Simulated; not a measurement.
# C4H10BN: one molecule under many settings, part 2 of 2

Gaussian basis; the settings change from run to run. The steps go on from the part before.

**6. LC-wPBE/x2c-TZVPPall**

This run has coordinates scaled by 0.96, relativity set to none.

in.yaml

```yaml
crystal:
  periodic: [false, false, false]
  atoms:
    - {symbol: B, position_ang: [-0.060835, 0.276103, -1.995771]}
    - {symbol: N, position_ang: [0.035230, -0.160719, -0.729587]}
    - {symbol: C, position_ang: [-0.723926, -1.175666, -0.293948]}
    - {symbol: C, position_ang: [-0.721442, -1.703223, 0.869208]}
    - {symbol: C, position_ang: [0.914756, 0.432938, 0.183535]}
    - {symbol: C, position_ang: [0.253101, 1.370458, 1.082335]}
    - {symbol: H, position_ang: [-0.815213, -0.227452, -2.698858]}
    - {symbol: H, position_ang: [0.615527, 1.138449, -2.336409]}
    - {symbol: H, position_ang: [-1.362370, -1.540079, -1.030972]}
    - {symbol: H, position_ang: [-1.356488, -2.500929, 1.063563]}
    - {symbol: H, position_ang: [-0.113749, -1.379665, 1.646828]}
    - {symbol: H, position_ang: [1.648818, 0.930783, -0.371910]}
    - {symbol: H, position_ang: [1.399335, -0.324480, 0.726600]}
    - {symbol: H, position_ang: [0.940877, 1.758882, 1.772174]}
    - {symbol: H, position_ang: [-0.522787, 0.912503, 1.615889]}
    - {symbol: H, position_ang: [-0.152914, 2.170400, 0.539852]}
basis:
  gaussian: {orbitals: x2c-TZVPPall}
hamiltonian: {xc: {name: LC-wPBE}, pseudopotentials: {relativity: none}}
```

Launch:

```sh
$ dft run in.yaml --threads 4 --pin off --events-out ev --progress --plain --max-ram 11315MiB
```

Log, shortened:

```text
Functional definition: LC-wPBE
  name "LC-wPBE"
  cite "Vydrov & Scuseria, J. Chem. Phys. 125, 234109 (2006) doi:10.1063/1.2409292"
  cite "Heyd & Scuseria, J. Chem. Phys. 120, 7274 (2004) doi:10.1063/1.1668634"
  cite "Ernzerhof & Perdew, J. Chem. Phys. 109, 3313 (1998) doi:10.1063/1.476928"
  cite "Perdew, Burke & Ernzerhof, Phys. Rev. Lett. 77, 3865 (1996) doi:10.1103/PhysRevLett.77.3865"
  parent pbe
[...]
1635 factors; their error is unknown
549 factors; integrals over basis functions are off by at most 2.3e-5 eV
[...]
mean field -6474.90721911 eV, -237.9484514526 hartree, gradient 3.4e-5 eV, S^2 0.000000; 0 other end points of the search recorded, 0 dependent functions left out
reference -6474.90721912 eV, -237.9484514529 hartree; 23, 23 occupied and 303, 303 virtual orbitals, 1635 factors
WARN: the results are in doubt because the basis set is contracted for relativity, which is off
Total energy: -6474.90721912 eV, -237.9484514529 hartree
In doubt: the basis set is contracted for relativity, which is off
```

Wall time 4.3 s (4 threads of Arm Neoverse V1, shared host).

**7. HSE06/def2-SVPD**

This run has coordinates scaled by 1.05, high accuracy.

in.yaml

```yaml
crystal:
  periodic: [false, false, false]
  atoms:
    - {symbol: B, position_ang: [-0.066538, 0.301988, -2.182875]}
    - {symbol: N, position_ang: [0.038533, -0.175787, -0.797985]}
    - {symbol: C, position_ang: [-0.791794, -1.285885, -0.321506]}
    - {symbol: C, position_ang: [-0.789077, -1.862900, 0.950697]}
    - {symbol: C, position_ang: [1.000514, 0.473526, 0.200741]}
    - {symbol: C, position_ang: [0.276829, 1.498939, 1.183804]}
    - {symbol: H, position_ang: [-0.891640, -0.248775, -2.951876]}
    - {symbol: H, position_ang: [0.673233, 1.245178, -2.555448]}
    - {symbol: H, position_ang: [-1.490092, -1.684461, -1.127625]}
    - {symbol: H, position_ang: [-1.483659, -2.735391, 1.163272]}
    - {symbol: H, position_ang: [-0.124413, -1.509009, 1.801218]}
    - {symbol: H, position_ang: [1.803395, 1.018044, -0.406776]}
    - {symbol: H, position_ang: [1.530523, -0.354900, 0.794719]}
    - {symbol: H, position_ang: [1.029084, 1.923778, 1.938315]}
    - {symbol: H, position_ang: [-0.571798, 0.998050, 1.767378]}
    - {symbol: H, position_ang: [-0.167250, 2.373875, 0.590463]}
basis:
  gaussian: {orbitals: def2-SVPD}
hamiltonian: {xc: {name: HSE06}}
accuracy: high
output: {forces: true}
```

The command is unchanged.

Log, shortened:

```text
Functional definition: HSE06
  name "HSE06"
  cite "Heyd, Scuseria & Ernzerhof, J. Chem. Phys. 118, 8207 (2003) doi:10.1063/1.1564060"
  cite "Krukau, Vydrov, Izmaylov & Scuseria, J. Chem. Phys. 125, 224106 (2006) doi:10.1063/1.2404663"
  cite "Heyd & Scuseria, J. Chem. Phys. 120, 7274 (2004) doi:10.1063/1.1668634"
  cite "Ernzerhof & Perdew, J. Chem. Phys. 109, 3313 (1998) doi:10.1063/1.476928"
  cite "Perdew, Burke & Ernzerhof, Phys. Rev. Lett. 77, 3865 (1996) doi:10.1103/PhysRevLett.77.3865"
  parent pbe
[...]
  # The whole range is PBE's own exchange, as in plane waves. The composition of these papers is wPBEh.
[...]
4188 factors; integrals over basis functions are off by at most 3.4e-9 eV
177 factors; integrals over basis functions are off by at most 8.2e-10 eV
[...]
Atom 6 at    -0.891640    -0.248775    -2.951876 Å, force     0.701926     0.447746     0.698479 eV/Å
Atom 7 at     0.673233     1.245178    -2.555448 Å, force    -0.622720    -0.814572     0.367997 eV/Å
Atom 8 at    -1.490092    -1.684461    -1.127625 Å, force     0.928204     0.541084     1.034092 eV/Å
Atom 9 at    -1.483659    -2.735391     1.163272 Å, force     0.875940     1.137616    -0.336767 eV/Å
Atom 10 at    -0.124413    -1.509009     1.801218 Å, force    -0.826691    -0.412064    -1.123495 eV/Å
Atom 11 at     1.803395     1.018044    -0.406776 Å, force    -1.086403    -0.689402     0.714087 eV/Å
Atom 12 at     1.530523    -0.354900     0.794719 Å, force    -0.736046     1.001973    -0.755261 eV/Å
Atom 13 at     1.029084     1.923778     1.938315 Å, force    -0.881812    -0.561451    -0.960247 eV/Å
Atom 14 at    -0.571798     0.998050     1.767378 Å, force     1.069973     0.575395    -0.758633 eV/Å
Atom 15 at    -0.167250     2.373875     0.590463 Å, force     0.571484    -1.116866     0.705241 eV/Å
Dipole moment:     0.093655     0.039753     0.251477 e Å
```

Wall time 18 s (4 threads of Arm Neoverse V1, shared host); peak memory 1.4 GiB.

Largest force 1.613 eV/Å, dipole 1.30 D.

**8. wB97/def2-TZVPD**

in.yaml

```yaml
crystal:
  periodic: [false, false, false]
  atoms:
    - {symbol: B, position_ang: [-0.063369, 0.287608, -2.078928]}
    - {symbol: N, position_ang: [0.036698, -0.167416, -0.759986]}
    - {symbol: C, position_ang: [-0.754089, -1.224652, -0.306196]}
    - {symbol: C, position_ang: [-0.751502, -1.774191, 0.905425]}
    - {symbol: C, position_ang: [0.952871, 0.450977, 0.191182]}
    - {symbol: C, position_ang: [0.263647, 1.427561, 1.127432]}
    - {symbol: H, position_ang: [-0.849181, -0.236929, -2.811310]}
    - {symbol: H, position_ang: [0.641174, 1.185884, -2.433760]}
    - {symbol: H, position_ang: [-1.419135, -1.604249, -1.073929]}
    - {symbol: H, position_ang: [-1.413008, -2.605134, 1.107878]}
    - {symbol: H, position_ang: [-0.118488, -1.437151, 1.715446]}
    - {symbol: H, position_ang: [1.717519, 0.969566, -0.387406]}
    - {symbol: H, position_ang: [1.457641, -0.338000, 0.756875]}
    - {symbol: H, position_ang: [0.980080, 1.832169, 1.846014]}
    - {symbol: H, position_ang: [-0.544570, 0.950524, 1.683217]}
    - {symbol: H, position_ang: [-0.159286, 2.260834, 0.562346]}
basis:
  gaussian: {orbitals: def2-TZVPD}
hamiltonian: {xc: {name: wB97}}
```

Launched as before.

Log, shortened:

```text
Functional definition: wB97
  name "wB97"
  cite "Chai & Head-Gordon, J. Chem. Phys. 128, 084106 (2008) doi:10.1063/1.2834918"
  cite "Becke, J. Chem. Phys. 107, 8554 (1997) doi:10.1063/1.475007"
[...]
  # The coefficients of nought are those of the uniform gas.
[...]
      + integral(e_c_pw_opposite_spin*poly(b97_u_opposite, 1, cos1, cos2, cos3, cos4))
1550 factors; their error is unknown
822 factors; integrals over basis functions are off by at most 1.0e-5 eV
[...]
mean field -6478.66272820 eV, -238.0864638661 hartree, gradient 1.9e-5 eV, S^2 0.000000; 0 other end points of the search recorded, 0 dependent functions left out
reference -6478.66271269 eV, -238.0864632961 hartree; 23, 23 occupied and 289, 289 virtual orbitals, 1550 factors
Total energy: -6478.66271269 eV, -238.0864632961 hartree
```

It took 14 s on 4 threads of Arm Neoverse V1, shared host; peak memory 0.95 GiB.

**9. B97/def2-mTZVP**

This run has unrestricted orbitals.

in.yaml, as its differences from that of step 8:

```diff
@@ -20,3 +20,4 @@
 basis:
-  gaussian: {orbitals: def2-TZVPD}
-hamiltonian: {xc: {name: wB97}}
+  gaussian: {orbitals: def2-mTZVP}
+magnetization: {spin_polarized: true, initial_magnetization: 0}
+hamiltonian: {xc: {name: B97}}
```

Launched as before.

Log, shortened:

```text
Functional definition: B97
  name "B97"
  cite "Becke, J. Chem. Phys. 107, 8554 (1997) doi:10.1063/1.475007"
[...]
      + integral(e_c_pw_opposite_spin*poly(b97_u_opposite, cos0, cos1, cos2))
1488 factors; their error is unknown
[...]
mean field -6477.23666336 eV, -238.0340569498 hartree, gradient 1.9e-5 eV, S^2 0.000000; 0 other end points of the search recorded, 0 dependent functions left out
reference -6477.23669522 eV, -238.0340581206 hartree; 23, 23 occupied and 121, 121 virtual orbitals, 1488 factors
Total energy: -6477.23669522 eV, -238.0340581206 hartree
```

Run time: 8 s. Hardware: 4 threads of Arm Neoverse V1, shared host.

⟨S²⟩ 0.000.

**10. MP2/def2-TZVPP**

Set apart from the defaults: high accuracy, the search for lower states set to full.

in.yaml, as its differences from that of step 9:

```diff
@@ -20,4 +20,6 @@
 basis:
-  gaussian: {orbitals: def2-mTZVP}
-magnetization: {spin_polarized: true, initial_magnetization: 0}
-hamiltonian: {xc: {name: B97}}
+  gaussian: {orbitals: def2-TZVPP}
+hamiltonian: {xc: {name: HF}}
+correlation: {method: mp2}
+accuracy: high
+scf: {lower_state_search: full}
```

The command is unchanged.

Log:

```text
Functional definition: HF
  name "HF"
  cite "Fock, Z. Phys. 61, 126 (1930) doi:10.1007/BF01340294"
  parent pbe
  exchange = exact_x
  correlation = 0
5956 factors; integrals over basis functions are off by at most 3.2e-8 eV
mean field evaluation 1: about -6431.3547 eV, gradient 3.9e1 eV
mean field evaluation 2: about -6431.6414 eV, gradient 3.9e1 eV
mean field evaluation 4: about -6435.9837 eV, gradient 5.3e0 eV
mean field evaluation 8: about -6436.0632 eV, gradient 3.3e-1 eV
mean field evaluation 16: about -6436.0635 eV, gradient 2.4e-8 eV
mean field -6436.06354261 eV, -236.5209726703 hartree, gradient 2.3e-8 eV, S^2 0.000000; 0 other end points of the search recorded, 0 dependent functions left out
6 core orbitals not correlated: weight in the atoms' cores, before any rotation towards them, 1.000 or more for the frozen orbitals, at most 0.000 for the correlated occupied ones
reference -6436.06354261 eV, -236.5209726703 hartree; 17, 17 occupied and 303, 303 virtual orbitals, 5956 factors
second order -26.95993542 eV of doubles, -0.00000000 eV of singles
Total energy: -6463.02347802 eV, -237.5117320227 hartree
```

It took 38 s on 4 threads of Arm Neoverse V1, shared host; peak memory 3.6 GiB.

**11. All runs side by side**

```csv
level,charge,multiplicity,geometry,functions,energy (eV),time
PBE0-DH/x2c-TZVPPall,-1,2,relaxed,326,-6473.738,16 s
revPBE/aug-pcseg-2,0,1,relaxed,506,-6477.964,8.5 s
B3LYP5/def2-mTZVPP,1,2,shaken,169,-6450.739,3.7 s
BHLYP/STO-3G,-1,2,relaxed,40,-6389.046,0.65 s
LC-wPBE/x2c-TZVPPall,0,1,scaled,326,-6474.907,4.3 s
HSE06/def2-SVPD,0,1,scaled,200,-6464.069,18 s
wB97/def2-TZVPD,0,1,relaxed,312,-6478.663,14 s
B97/def2-mTZVP,0,1,relaxed,144,-6477.237,8 s
MP2/def2-TZVPP,0,1,relaxed,326,-6463.023,38 s
```

**12. Results**

What follows sums up all 2 parts.

| quantity | value |
| --- | --- |
| runs | 9 |
| quickest | BHLYP/STO-3G, 0.65 s |
| slowest | MP2/def2-TZVPP, 38 s |
| spread of total energies, same state and geometry | 15.6 eV |

What this shows: MP2/def2-TZVPP took 58 times as long as BHLYP/STO-3G. The jobs differ in tasks and options as well as level. The totals spread over 16 eV; they can't be compared across methods or bases. At the PBE0-D4/def2-TZVP geometry and in the same state, the sound runs without point charges leave forces up to 0.64 eV/Å (revPBE/aug-pcseg-2), against 1.6 eV/Å where the atoms were moved.
